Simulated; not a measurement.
# Na4C: what a guessed cell relaxes into, part 2 of 3

Where does this trial cell of Na4C go when cell and atoms are let free?

DFT PBE, scalar-relativistic, plane waves, PAW. The steps go on from the part before.

## (4) Coarse relaxation

The input, input.yaml:

```yaml
crystal:
  lattice:
    - [-2.83026268, 2.83026268, 2.83026268]
    - [2.83026268, -2.83026268, 2.83026268]
    - [2.83026268, 2.83026268, -2.83026268]
  atoms:
    - { symbol: Na, position: [0.0, 0.0, 0.5] }
    - { symbol: Na, position: [0.5, 0.0, 0.0] }
    - { symbol: Na, position: [0.5, 0.5, 0.5] }
    - { symbol: Na, position: [0.0, 0.5, 0.0] }
    - { symbol: C, position: [0.0, 0.0, 0.0] }
basis:
  ecutwfc: 420
kpoints:
  mp_grid: { grid: [4, 4, 4] }
hamiltonian:
  xc: pbe
scf:
  occupations: { method: gaussian, width: 0.1 }
  lower_state_search: "off"
output:
  forces: true
  stress: true
  eigenvalues: true
relax:
  adjacent_minimum: "off"
  f_tol: 0.04
  max_steps: 70
  cell: { stress_tol: 0.4 }
```

Launch:

```bash
dft run input.yaml --threads 1 --pin off --max-ram 2048MiB --backend cpu --events-out ev --progress --plain --runs-dir out
```

Standard output:

```text
Warning: RAYON_NUM_THREADS=1 ignored (pool sized by the plan → 1); use --threads N
Engine: dft, aarch64-unknown-linux-gnu
Pseudopotentials: kind: paw
Pseudopotential: Na, paw, valence charge 9, recommended cutoff 420 eV (normal), Na.paw
Pseudopotential: C, paw, valence charge 4, recommended cutoff 420 eV (normal), C.paw
Functional definition: PBE
  parameter kappa = 0.804
  parameter beta = 0.06672455060314922
  exchange = pbe_x(kappa = kappa, mu = beta*pi^2/3)
  correlation = pbe_c(beta = beta)
Crystal: 5 atoms, lattice volume = 90.686 Å³
Basis set: ecut = 420 eV, 1745 PW (Γ), exchange–correlation on 72×72×72 points (8 copies of the dense FFT grid, shifted against one another)
Bands: 25, of which v1, the nominal top of the filled ones, is band 20 counted from 1 (19 counted from 0)
Symmetry: 48 space group operations
Space group: Im-3m (ITA 229), of the structure as read, at distance tolerance 4.5e-5 Å
k-points: 8 of 64
Non-local potential: Na, projectors of the file, l = 0: 3, l = 1: 2, l = 2: 1
Non-local potential: C, projectors of the file, l = 0: 2, l = 1: 2, l = 2: 1
PAW form: soft (Blöchl's): semilocal exchange-correlation on the pseudo side does not see the compensation charge
PAW one-centre angular grid: Na, 110 points (default); XC on 64 Gauss nodes
PAW one-centre angular grid: C, 110 points (default); XC on 64 Gauss nodes
Initial density: superposition of atomic densities (neutral atoms: chi_scale 0, normalization atom), corrected by the library's trained network
Initial wavefunctions: pseudopotential atomic-orbital guess
Functional: x = pbe(κ = 0.804, μ = 0.2195149727645171), c = pbe(β = 0.06672455060314922)
SCF iter   1: F=—  HF=-6192.235147 eV  |F-HF|=—  |Δ(HF+E_count)|=         —  Δρ=4.84e-3  dr2=6.15e-2  ethr=1.77e-3  ⟨swp⟩=5.4  Hψ=761  notcnv=0
preconditioner: auto → Resta (q_TF=auto, 2.380 Å⁻¹)  ε∞=4.2  [insulator: Δε(μ)=0.335 eV  Ē_g=6.180 eV  σ=0.100 eV  W_gap=0.68  n_scr=18 (ndim 8)  ℏωp=11.0 eV  f_vac=0.000  D(μ)=0.53/eV (n_scr^D=0)  ε∞_Penn≈4.2]
SCF iter   2: F=—  HF=-6192.224961 eV  |F-HF|=—  |Δ(HF+E_count)|=   1.02e-2  Δρ=1.70e-3  dr2=8.38e-3  ethr=1.54e-4  ⟨swp⟩=1.0  Hψ=264  notcnv=0
SCF iter   3: F=—  HF=-6192.223909 eV  |F-HF|=—  |Δ(HF+E_count)|=   1.05e-3  Δρ=4.67e-4  dr2=1.88e-4  ethr=2.09e-5  ⟨swp⟩=1.9  Hψ=215  notcnv=0
SCF iter   4: F=—  HF=-6192.223914 eV  |F-HF|=—  |Δ(HF+E_count)|=   5.21e-6  Δρ=1.92e-4  dr2=3.38e-5  ethr=4.70e-7  ⟨swp⟩=2.2  Hψ=296  notcnv=0
SCF iter   5: F=—  HF=-6192.223918 eV  |F-HF|=—  |Δ(HF+E_count)|=   4.61e-6  Δρ=4.02e-5  dr2=1.07e-6  ethr=8.46e-8  ⟨swp⟩=2.0  Hψ=229  notcnv=0
SCF iter   6: F=-6192.223919 eV  HF=-6192.223919 eV  |F-HF|=8.38e-8  |Δ(HF+E_count)|=   2.16e-7  Δρ=1.41e-5  dr2=7.04e-8  ethr=2.50e-10  ⟨swp⟩=6.2  Hψ=896  notcnv=0
SCF 1 converged in 6 iterations: F = -6192.223919 eV  dr2 = 7.04e-8
relax step   1: F+E_penalty+E_count = -6192.22391853 eV  Δ(F+E_penalty+E_count) = +0.000e0 eV  max|allowed force component| = 1.509e-29 eV/Å  Δτ_max = 0.0000 Å  P = +9.018 GPa  Ω = 90.686 Å³  (6 SCF iters, dr2 threshold 1.00e-7 eV, accepted)
Crystal: 5 atoms, lattice volume = 104.606 Å³
Basis set: ecut = 420 eV, 2093 PW (Γ), exchange–correlation on 72×72×72 points (8 copies of the dense FFT grid, shifted against one another)
Initial density: handed on by an earlier stage of this run
Initial wavefunctions: those handed on with the density
iter 1 solved again at ethr=2.12e-3 eV; its pass at ethr=3.10e-3 eV (dr2=8.46e-1 eV) is discarded
SCF iter   1: F=—  HF=-6192.830778 eV  |F-HF|=—  |Δ(HF+E_count)|=         —  Δρ=1.73e-2  dr2=8.48e-1  ethr=2.12e-3  ⟨swp⟩=1.0  Hψ=974  notcnv=0
preconditioner: auto → Resta (q_TF=auto, 2.324 Å⁻¹)  ε∞=4.3  [insulator: Δε(μ)=0.131 eV  Ē_g=5.628 eV  σ=0.100 eV  W_gap=0.59  n_scr=18 (ndim 8)  ℏωp=10.3 eV  f_vac=0.000  D(μ)=2.39/eV (n_scr^D=12)  ε∞_Penn≈4.3]
SCF iter   2: F=—  HF=-6192.737804 eV  |F-HF|=—  |Δ(HF+E_count)|=   9.30e-2  Δρ=7.11e-3  dr2=1.37e-1  ethr=2.12e-3  ⟨swp⟩=1.5  Hψ=210  notcnv=0
SCF iter   3: F=—  HF=-6192.717640 eV  |F-HF|=—  |Δ(HF+E_count)|=   2.02e-2  Δρ=1.01e-3  dr2=2.46e-3  ethr=3.42e-4  ⟨swp⟩=2.0  Hψ=247  notcnv=0
SCF iter   4: F=—  HF=-6192.717941 eV  |F-HF|=—  |Δ(HF+E_count)|=   3.01e-4  Δρ=5.59e-4  dr2=9.06e-4  ethr=6.15e-6  ⟨swp⟩=1.9  Hψ=267  notcnv=0
SCF iter   5: F=—  HF=-6192.717835 eV  |F-HF|=—  |Δ(HF+E_count)|=   1.07e-4  Δρ=2.11e-4  dr2=1.44e-4  ethr=2.27e-6  ⟨swp⟩=1.5  Hψ=202  notcnv=0
SCF iter   6: F=—  HF=-6192.717817 eV  |F-HF|=—  |Δ(HF+E_count)|=   1.79e-5  Δρ=5.88e-5  dr2=1.25e-5  ethr=3.60e-7  ⟨swp⟩=1.8  Hψ=208  notcnv=0
SCF iter   7: F=-6192.717815 eV  HF=-6192.717815 eV  |F-HF|=1.76e-7  |Δ(HF+E_count)|=   1.74e-6  Δρ=8.67e-6  dr2=2.60e-7  ethr=1.25e-9  ⟨swp⟩=4.8  Hψ=680  notcnv=0
SCF 2 converged in 7 iterations: F = -6192.717815 eV  dr2 = 2.60e-7
relax step   2: F+E_penalty+E_count = -6192.71781515 eV  Δ(F+E_penalty+E_count) = -4.939e-1 eV  max|allowed force component| = 7.447e-29 eV/Å  Δτ_max = 0.0000 Å  P = +3.067 GPa  Ω = 104.606 Å³  energy of the carried Pulay correction = -4.923e-3 eV  (7 SCF iters, dr2 threshold 5.00e-7 eV, accepted)
Crystal: 5 atoms, lattice volume = 113.567 Å³
Basis set: ecut = 420 eV, 2171 PW (Γ), exchange–correlation on 72×72×72 points (8 copies of the dense FFT grid, shifted against one another)
iter 1 solved again at ethr=4.60e-4 eV; its pass at ethr=3.10e-3 eV (dr2=1.84e-1 eV) is discarded
SCF iter   1: F=—  HF=-6192.842345 eV  |F-HF|=—  |Δ(HF+E_count)|=         —  Δρ=7.64e-3  dr2=1.84e-1  ethr=4.60e-4  ⟨swp⟩=1.0  Hψ=950  notcnv=0
preconditioner: auto → Resta (q_TF=auto, 2.293 Å⁻¹)  ε∞=4.2  [insulator: Δε(μ)=0.136 eV  Ē_g=5.498 eV  σ=0.100 eV  W_gap=0.59  n_scr=18 (ndim 8)  ℏωp=9.9 eV  f_vac=0.000  D(μ)=1.17/eV (n_scr^D=0)  ε∞_Penn≈4.2]
SCF iter   2: F=—  HF=-6192.819774 eV  |F-HF|=—  |Δ(HF+E_count)|=   2.26e-2  Δρ=2.78e-3  dr2=2.57e-2  ethr=4.60e-4  ⟨swp⟩=1.6  Hψ=209  notcnv=0
SCF iter   3: F=—  HF=-6192.816126 eV  |F-HF|=—  |Δ(HF+E_count)|=   3.65e-3  Δρ=3.19e-4  dr2=1.73e-4  ethr=6.42e-5  ⟨swp⟩=1.9  Hψ=219  notcnv=0
SCF iter   4: F=—  HF=-6192.816253 eV  |F-HF|=—  |Δ(HF+E_count)|=   1.27e-4  Δρ=1.47e-4  dr2=8.05e-5  ethr=4.34e-7  ⟨swp⟩=2.0  Hψ=233  notcnv=0
SCF iter   5: F=—  HF=-6192.816244 eV  |F-HF|=—  |Δ(HF+E_count)|=   8.72e-6  Δρ=3.43e-5  dr2=4.17e-6  ethr=2.01e-7  ⟨swp⟩=1.8  Hψ=211  notcnv=0
SCF iter   6: F=-6192.816244 eV  HF=-6192.816244 eV  |F-HF|=1.60e-8  |Δ(HF+E_count)|=   3.09e-7  Δρ=4.23e-6  dr2=3.51e-8  ethr=1.25e-9  ⟨swp⟩=5.0  Hψ=710  notcnv=0
SCF 3 converged in 6 iterations: F = -6192.816244 eV  dr2 = 3.51e-8
relax step   3: F+E_penalty+E_count = -6192.81624387 eV  Δ(F+E_penalty+E_count) = -9.843e-2 eV  max|allowed force component| = 1.436e-29 eV/Å  Δτ_max = 0.0000 Å  P = +0.682 GPa  Ω = 113.567 Å³  energy of the carried Pulay correction = -7.741e-3 eV  (6 SCF iters, dr2 threshold 5.00e-7 eV, accepted)
Crystal: 5 atoms, lattice volume = 116.415 Å³
Basis set: ecut = 420 eV, 2243 PW (Γ), exchange–correlation on 72×72×72 points (8 copies of the dense FFT grid, shifted against one another)
iter 1 solved again at ethr=3.28e-5 eV; its pass at ethr=3.10e-3 eV (dr2=1.31e-2 eV) is discarded
SCF iter   1: F=—  HF=-6192.823831 eV  |F-HF|=—  |Δ(HF+E_count)|=         —  Δρ=2.01e-3  dr2=1.31e-2  ethr=3.28e-5  ⟨swp⟩=1.0  Hψ=887  notcnv=0
preconditioner: auto → Resta (q_TF=auto, 2.283 Å⁻¹)  ε∞=4.1  [insulator: Δε(μ)=0.255 eV  Ē_g=5.506 eV  σ=0.100 eV  W_gap=0.75  n_scr=18 (ndim 8)  ℏωp=9.7 eV  f_vac=0.000  D(μ)=0.72/eV (n_scr^D=0)  ε∞_Penn≈4.1]
SCF iter   2: F=—  HF=-6192.822096 eV  |F-HF|=—  |Δ(HF+E_count)|=   1.74e-3  Δρ=6.29e-4  dr2=1.47e-3  ethr=3.27e-5  ⟨swp⟩=1.8  Hψ=211  notcnv=0
SCF iter   3: F=—  HF=-6192.821897 eV  |F-HF|=—  |Δ(HF+E_count)|=   1.99e-4  Δρ=1.20e-4  dr2=1.98e-5  ethr=3.68e-6  ⟨swp⟩=1.9  Hψ=219  notcnv=0
SCF iter   4: F=—  HF=-6192.821942 eV  |F-HF|=—  |Δ(HF+E_count)|=   4.50e-5  Δρ=2.17e-5  dr2=5.98e-7  ethr=4.94e-8  ⟨swp⟩=2.0  Hψ=233  notcnv=0
iter 5 did not close the SCF: its close was put off for the readings that it lacked (scf_convergence_deferred on its scf_iter line)
SCF iter   5: F=-6192.821943 eV  HF=-6192.821943 eV  |F-HF|=4.43e-9  |Δ(HF+E_count)|=   1.65e-7  Δρ=6.68e-6  dr2=3.56e-8  ethr=1.50e-9  ⟨swp⟩=2.2  Hψ=309  notcnv=0
SCF iter   6: F=-6192.821943 eV  HF=-6192.821943 eV  |F-HF|=3.71e-9  |Δ(HF+E_count)|=   1.42e-8  Δρ=1.93e-6  dr2=3.40e-9  ethr=8.89e-11  ⟨swp⟩=1.0  Hψ=593  notcnv=0
SCF 4 converged in 6 iterations: F = -6192.821943 eV  dr2 = 3.40e-9
relax step   4: F+E_penalty+E_count = -6192.82194259 eV  Δ(F+E_penalty+E_count) = -5.699e-3 eV  max|allowed force component| = 5.059e-29 eV/Å  Δτ_max = 0.0000 Å  P = +0.064 GPa  Ω = 116.415 Å³  energy of the carried Pulay correction = -8.586e-3 eV  (6 SCF iters, dr2 threshold 5.00e-7 eV, accepted)
Initial wavefunctions: pseudopotential atomic-orbital guess (no wavefunctions were taken with the density)
iter 1 solved again at ethr=1.44e-6 eV; its pass at ethr=3.10e-3 eV (dr2=5.76e-4 eV) is discarded
SCF iter   1: F=—  HF=-6192.836613 eV  |F-HF|=—  |Δ(HF+E_count)|=         —  Δρ=1.13e-3  dr2=5.52e-4  ethr=1.44e-6  ⟨swp⟩=2.1  Hψ=1161  notcnv=0
preconditioner: auto → Resta (q_TF=auto, 2.283 Å⁻¹)  ε∞=4.1  [insulator: Δε(μ)=0.321 eV  Ē_g=5.540 eV  σ=0.100 eV  W_gap=0.76  n_scr=18 (ndim 8)  ℏωp=9.7 eV  f_vac=0.000  D(μ)=0.72/eV (n_scr^D=0)  ε∞_Penn≈4.1]
SCF iter   2: F=—  HF=-6192.847987 eV  |F-HF|=—  |Δ(HF+E_count)|=   1.14e-2  Δρ=5.24e-4  dr2=2.89e-5  ethr=1.38e-6  ⟨swp⟩=2.0  Hψ=233  notcnv=0
SCF iter   3: F=—  HF=-6192.850561 eV  |F-HF|=—  |Δ(HF+E_count)|=   2.57e-3  Δρ=2.33e-4  dr2=1.03e-5  ethr=7.22e-8  ⟨swp⟩=2.8  Hψ=283  notcnv=0
SCF iter   4: F=—  HF=-6192.851066 eV  |F-HF|=—  |Δ(HF+E_count)|=   5.05e-4  Δρ=9.20e-6  dr2=1.26e-7  ethr=2.57e-8  ⟨swp⟩=3.0  Hψ=330  notcnv=0
SCF iter   5: F=—  HF=-6192.851071 eV  |F-HF|=—  |Δ(HF+E_count)|=   5.19e-6  Δρ=1.81e-6  dr2=8.75e-9  ethr=3.15e-10  ⟨swp⟩=2.0  Hψ=233  notcnv=0
SCF iter   6: F=—  HF=-6192.851071 eV  |F-HF|=—  |Δ(HF+E_count)|=   1.16e-9  Δρ=9.22e-7  dr2=3.25e-9  ethr=8.00e-12  ⟨swp⟩=3.9  Hψ=576  notcnv=0
SCF iter   7: F=-6192.851071 eV  HF=-6192.851071 eV  |F-HF|=6.09e-11  |Δ(HF+E_count)|=  3.37e-10  Δρ=2.62e-7  dr2=5.96e-11  ethr=8.00e-12  ⟨swp⟩=3.0  Hψ=554  notcnv=0
SCF 5 converged in 7 iterations: F = -6192.851071 eV  dr2 = 5.96e-11
relax step   5: F+E_penalty+E_count = -6192.85107125 eV  Δ(F+E_penalty+E_count) = -2.913e-2 eV  max|allowed force component| = 6.048e-29 eV/Å  Δτ_max = 0.0000 Å  P = +0.426 GPa  Ω = 116.415 Å³  stress off target by 4.26e-1 GPa  SCF on the basis re-selected at this cell (its energy is not comparable with the rows above)  (7 SCF iters)
basis re-selected at this cell: Δ(F+E_penalty+E_count) = -2.913e-2 eV, ΔP = +0.363 GPa vs the last step (what re-selecting the basis moved, of the pressure what is left beyond the Pulay correction that the steps carried, after the strain that the cell walked since its last selection, with what the two solves' SCF thresholds leave and, on support functions, any second-order correction that the steps lacked; it is no measure of the basis error at this ecutwfc). This SCF's stress stands 4.26e-1 GPa from its target on what of the cell is left free (relax.cell.stress_tol is 4.00e-1 GPa) and its largest allowed force component is 6.05e-29 eV/Å (relax.f_tol is 4.00e-2 eV/Å): not within both, so this SCF does not close the relaxation
Crystal: 5 atoms, lattice volume = 118.443 Å³
Basis set: ecut = 420 eV, 2315 PW (Γ), exchange–correlation on 72×72×72 points (8 copies of the dense FFT grid, shifted against one another)
iter 1 solved again at ethr=1.48e-5 eV; its pass at ethr=3.10e-3 eV (dr2=5.92e-3 eV) is discarded
SCF iter   1: F=—  HF=-6192.854485 eV  |F-HF|=—  |Δ(HF+E_count)|=         —  Δρ=1.32e-3  dr2=5.89e-3  ethr=1.48e-5  ⟨swp⟩=1.0  Hψ=906  notcnv=0
preconditioner: auto → Resta (q_TF=auto, 2.277 Å⁻¹)  ε∞=4.1  [insulator: Δε(μ)=0.263 eV  Ē_g=5.466 eV  σ=0.100 eV  W_gap=0.76  n_scr=18 (ndim 8)  ℏωp=9.7 eV  f_vac=0.000  D(μ)=0.73/eV (n_scr^D=0)  ε∞_Penn≈4.1]
SCF iter   2: F=—  HF=-6192.853707 eV  |F-HF|=—  |Δ(HF+E_count)|=   7.79e-4  Δρ=3.94e-4  dr2=6.16e-4  ethr=1.47e-5  ⟨swp⟩=1.8  Hψ=211  notcnv=0
SCF iter   3: F=—  HF=-6192.853620 eV  |F-HF|=—  |Δ(HF+E_count)|=   8.69e-5  Δρ=8.15e-5  dr2=1.01e-5  ethr=1.54e-6  ⟨swp⟩=1.9  Hψ=214  notcnv=0
SCF iter   4: F=—  HF=-6192.853659 eV  |F-HF|=—  |Δ(HF+E_count)|=   3.92e-5  Δρ=1.05e-5  dr2=1.45e-7  ethr=2.51e-8  ⟨swp⟩=2.0  Hψ=233  notcnv=0
iter 5 did not close the SCF: its close was put off for the readings that it lacked (scf_convergence_deferred on its scf_iter line)
SCF iter   5: F=-6192.853659 eV  HF=-6192.853659 eV  |F-HF|=8.48e-9  |Δ(HF+E_count)|=   1.23e-7  Δρ=2.51e-6  dr2=7.98e-9  ethr=3.63e-10  ⟨swp⟩=2.0  Hψ=229  notcnv=0
SCF iter   6: F=-6192.853659 eV  HF=-6192.853659 eV  |F-HF|=8.37e-11  |Δ(HF+E_count)|=   9.86e-9  Δρ=3.82e-7  dr2=1.92e-10  ethr=1.99e-11  ⟨swp⟩=2.0  Hψ=498  notcnv=0
SCF 6 converged in 6 iterations: F = -6192.853659 eV  dr2 = 1.92e-10
relax step   6: F+E_penalty+E_count = -6192.85365927 eV  Δ(F+E_penalty+E_count) = -2.588e-3 eV  max|allowed force component| = 7.946e-29 eV/Å  Δτ_max = 0.0000 Å  P = +0.082 GPa  Ω = 118.443 Å³  energy of the carried Pulay correction = -5.977e-4 eV  (6 SCF iters, dr2 threshold 4.54e-7 eV, accepted)
iter 1 solved again at ethr=5.53e-8 eV; its pass at ethr=3.10e-3 eV (dr2=2.21e-5 eV) is discarded
SCF iter   1: F=—  HF=-6192.852473 eV  |F-HF|=—  |Δ(HF+E_count)|=         —  Δρ=2.88e-4  dr2=4.74e-6  ethr=5.53e-8  ⟨swp⟩=3.9  Hψ=1349  notcnv=0
preconditioner: auto → Resta (q_TF=auto, 2.277 Å⁻¹)  ε∞=4.1  [insulator: Δε(μ)=0.299 eV  Ē_g=5.486 eV  σ=0.100 eV  W_gap=0.77  n_scr=18 (ndim 8)  ℏωp=9.7 eV  f_vac=0.000  D(μ)=0.73/eV (n_scr^D=0)  ε∞_Penn≈4.1]
SCF iter   2: F=—  HF=-6192.853866 eV  |F-HF|=—  |Δ(HF+E_count)|=   1.39e-3  Δρ=1.45e-4  dr2=7.93e-7  ethr=1.18e-8  ⟨swp⟩=2.0  Hψ=230  notcnv=0
SCF iter   3: F=—  HF=-6192.854216 eV  |F-HF|=—  |Δ(HF+E_count)|=   3.50e-4  Δρ=6.02e-5  dr2=2.21e-7  ethr=1.98e-9  ⟨swp⟩=2.0  Hψ=228  notcnv=0
SCF iter   4: F=—  HF=-6192.854288 eV  |F-HF|=—  |Δ(HF+E_count)|=   7.19e-5  Δρ=1.33e-6  dr2=3.66e-9  ethr=5.54e-10  ⟨swp⟩=3.0  Hψ=300  notcnv=0
iter 5 did not close the SCF: its close was put off for the readings that it lacked (scf_convergence_deferred on its scf_iter line)
SCF iter   5: F=-6192.854288 eV  HF=-6192.854288 eV  |F-HF|=9.09e-13  |Δ(HF+E_count)|=   1.04e-9  Δρ=3.81e-7  dr2=2.38e-10  ethr=9.16e-12  ⟨swp⟩=2.0  Hψ=233  notcnv=0
SCF iter   6: F=-6192.854288 eV  HF=-6192.854288 eV  |F-HF|=7.19e-11  |Δ(HF+E_count)|=  6.73e-11  Δρ=1.97e-7  dr2=1.23e-10  ethr=1.00e-12  ⟨swp⟩=1.8  Hψ=678  notcnv=0
SCF 7 converged in 6 iterations: F = -6192.854288 eV  dr2 = 1.23e-10
relax step   7: F+E_penalty+E_count = -6192.85428809 eV  Δ(F+E_penalty+E_count) = -6.288e-4 eV  max|allowed force component| = 6.311e-29 eV/Å  Δτ_max = 0.0000 Å  P = +0.080 GPa  Ω = 118.443 Å³  stress off target by 8.01e-2 GPa  SCF on the basis re-selected at this cell (its energy is not comparable with the rows above)  (6 SCF iters)
basis re-selected at this cell: Δ(F+E_penalty+E_count) = -6.288e-4 eV, ΔP = -0.002 GPa vs the last step (what re-selecting the basis moved, of the pressure what is left beyond the Pulay correction that the steps carried, after the strain that the cell walked since its last selection, with what the two solves' SCF thresholds leave and, on support functions, any second-order correction that the steps lacked; it is no measure of the basis error at this ecutwfc). This SCF's stress stands 8.01e-2 GPa from its target on what of the cell is left free (relax.cell.stress_tol is 4.00e-1 GPa) and its largest allowed force component is 6.31e-29 eV/Å (relax.f_tol is 4.00e-2 eV/Å): within both
SCF converged after 6 iterations
Free energy (F): -6192.854288 eV
Harris-Foulkes:  -6192.854288 eV  (|F-HF|=7.19e-11)
Internal energy: -6192.850659 eV  (E = F + TS)
E sigma→0 (E₀):  -6192.852473 eV
Entropy (-TS):   -0.003630 eV (-0.726 meV/atom)
Fermi energy:    2.915280 eV
--- Per-component energies (eV) ---
  E_band       = -904.863590
  E_kinetic    = 562.089308
  E_local      = -5565.554120  (includes V_loc(G=0)·N_el)
  E_nonlocal   = 488.457939
  E_hartree    = 2014.941646
  E_xc         = -200.997382
  E_vxc        = -255.953165  (∫ρ·V_xc dr)
  E_paw        = -1150.277932  (= ΣΔE_a)
  E_vpaw       = -163.786818  (= ΣTr[D̂ρ^β])
  E_aug_tail   = -0.000122  (compensation charges beyond the density's cutoff)
  E_ewald      = -2341.509996
  E_smearing   = -0.003630  (= −TS)
  E_closure    = -0.000000  (closes the sum)
  Σ components = -6192.854288   (vs F -6192.854288, Δ=0.00e0)
--- Forces (eV/Å), atoms counted from 1 ---
  atom   1  Na     0.00000000     0.00000000    -0.00000000
  atom   2  Na     0.00000000    -0.00000000    -0.00000000
  atom   3  Na     0.00000000     0.00000000     0.00000000
  atom   4  Na     0.00000000    -0.00000000     0.00000000
  atom   5  C     -0.00000000     0.00000000     0.00000000
  max |Σ_I F_I| component: 2.73e-28 eV/Å
--- Stress (GPa, compression-positive) ---
        0.080050      -0.000000       0.000000
       -0.000000       0.080050       0.000000
        0.000000       0.000000       0.080050
  P = ⅓ Tr σ = 0.0801 GPa (0.801 kbar)
--- Band table (eV; the first three rows and the last of 8) ---
  k-point 0: bands = ["-49.3993", "-49.3835", "-49.3835", "-49.3835", "-21.4276", "-21.4276", "-21.4276", "-21.3752", "-21.3752", "-21.3752", "-21.3039", "-21.3039", "-21.2128", "-21.2128", "-21.2128", "-21.1375", "-5.1529", "1.2937", "2.8640", "2.8640", "2.8640", "6.7588", "6.7588", "7.1184", "7.1184"]
  k-point 1: bands = ["-49.3970", "-49.3858", "-49.3835", "-49.3835", "-21.4219", "-21.4210", "-21.4089", "-21.3773", "-21.3755", "-21.3622", "-21.3214", "-21.3120", "-21.2218", "-21.2192", "-21.2035", "-21.1500", "-5.0575", "1.0496", "2.6881", "2.7754", "3.2481", "5.0589", "6.2304", "6.3199", "8.3000"]
  k-point 2: bands = ["-49.3914", "-49.3914", "-49.3836", "-49.3836", "-21.4149", "-21.4140", "-21.3803", "-21.3758", "-21.3663", "-21.3627", "-21.3355", "-21.3336", "-21.2313", "-21.2261", "-21.1797", "-21.1770", "-4.9574", "0.8949", "2.5291", "2.6849", "3.1618", "4.9645", "5.8805", "6.2471", "7.9678"]
  k-point 7: bands = ["-49.3913", "-49.3913", "-49.3913", "-49.3760", "-21.4453", "-21.4453", "-21.3893", "-21.3893", "-21.3893", "-21.3138", "-21.3138", "-21.3138", "-21.2869", "-21.1703", "-21.1703", "-21.1703", "-4.8325", "1.9597", "1.9597", "1.9597", "3.3625", "3.3625", "6.5808", "6.5808", "6.5808"]
--- Relaxed structure (5 steps of the walk, 5 accepted, 2 SCFs on fresh bases) ---
  F+E_penalty+E_count = -6192.85428809 eV   max|allowed force component| = 6.311e-29 eV/Å   (the final SCF, on the basis selected at the relaxed cell)
  cell:  # Å, volume = 118.4430 Å³
    - [-3.0937355289972013, 3.0937355289972013, 3.0937355289972013]
    - [3.0937355289972013, -3.0937355289972013, 3.0937355289972013]
    - [3.0937355289972013, 3.0937355289972013, -3.0937355289972013]
  atoms:
    - { symbol: Na, position: [0.0, 0.0, 0.49999999999999994] }
    - { symbol: Na, position: [0.49999999999999994, 0.0, 0.0] }
    - { symbol: Na, position: [0.49999999999999994, 0.49999999999999994, 0.49999999999999994] }
    - { symbol: Na, position: [0.0, 0.49999999999999994, 0.0] }
    - { symbol: C, position: [-3.8276856822063233e-36, -5.954177728183535e-36, -5.2453470462610366e-36] }
```

It took 7.4 s on 1 thread of Arm Neoverse V2, shared host; peak memory 0.32 GiB.

Step by step:

```
step  energy from step 1 (eV/cell)  largest force component (eV/Å)  pressure (GPa)  volume (Å³)
   1                        0.0000                          0.0000            9.02        90.69
   2                       -0.4939                          0.0000            3.07       104.61
   3                       -0.5923                          0.0000            0.68       113.57
   4                       -0.5980                          0.0000            0.06       116.41
   5                       -0.6272                          0.0000            0.43       116.41
   6                       -0.6297                          0.0000            0.08       118.44
   7                       -0.6304                          0.0000            0.08       118.44
```

Step 1 is the start. Steps 5, 7 each repeat the geometry before them on a plane-wave basis chosen anew, so the energy can jump there without any move.

Lengths and angles in the start's conventional setting:

|  | before | after | change |
| --- | --- | --- | --- |
| a (Å) | 5.661 | 6.187 | +9.3 % |
| b (Å) | 5.661 | 6.187 | +9.3 % |
| c (Å) | 5.661 | 6.187 | +9.3 % |
| volume (Å³/atom) | 18.14 | 23.69 | +30.6 % |
| shortest distance (Å) | 2.451 | 2.679 | +9.3 % |
| space group (0.01 Å) | Im-3m | Im-3m | same |

The run keeps the 48 symmetry operations of the start, so it could not have lowered the symmetry.

(Part 2 of 3 ends here.)
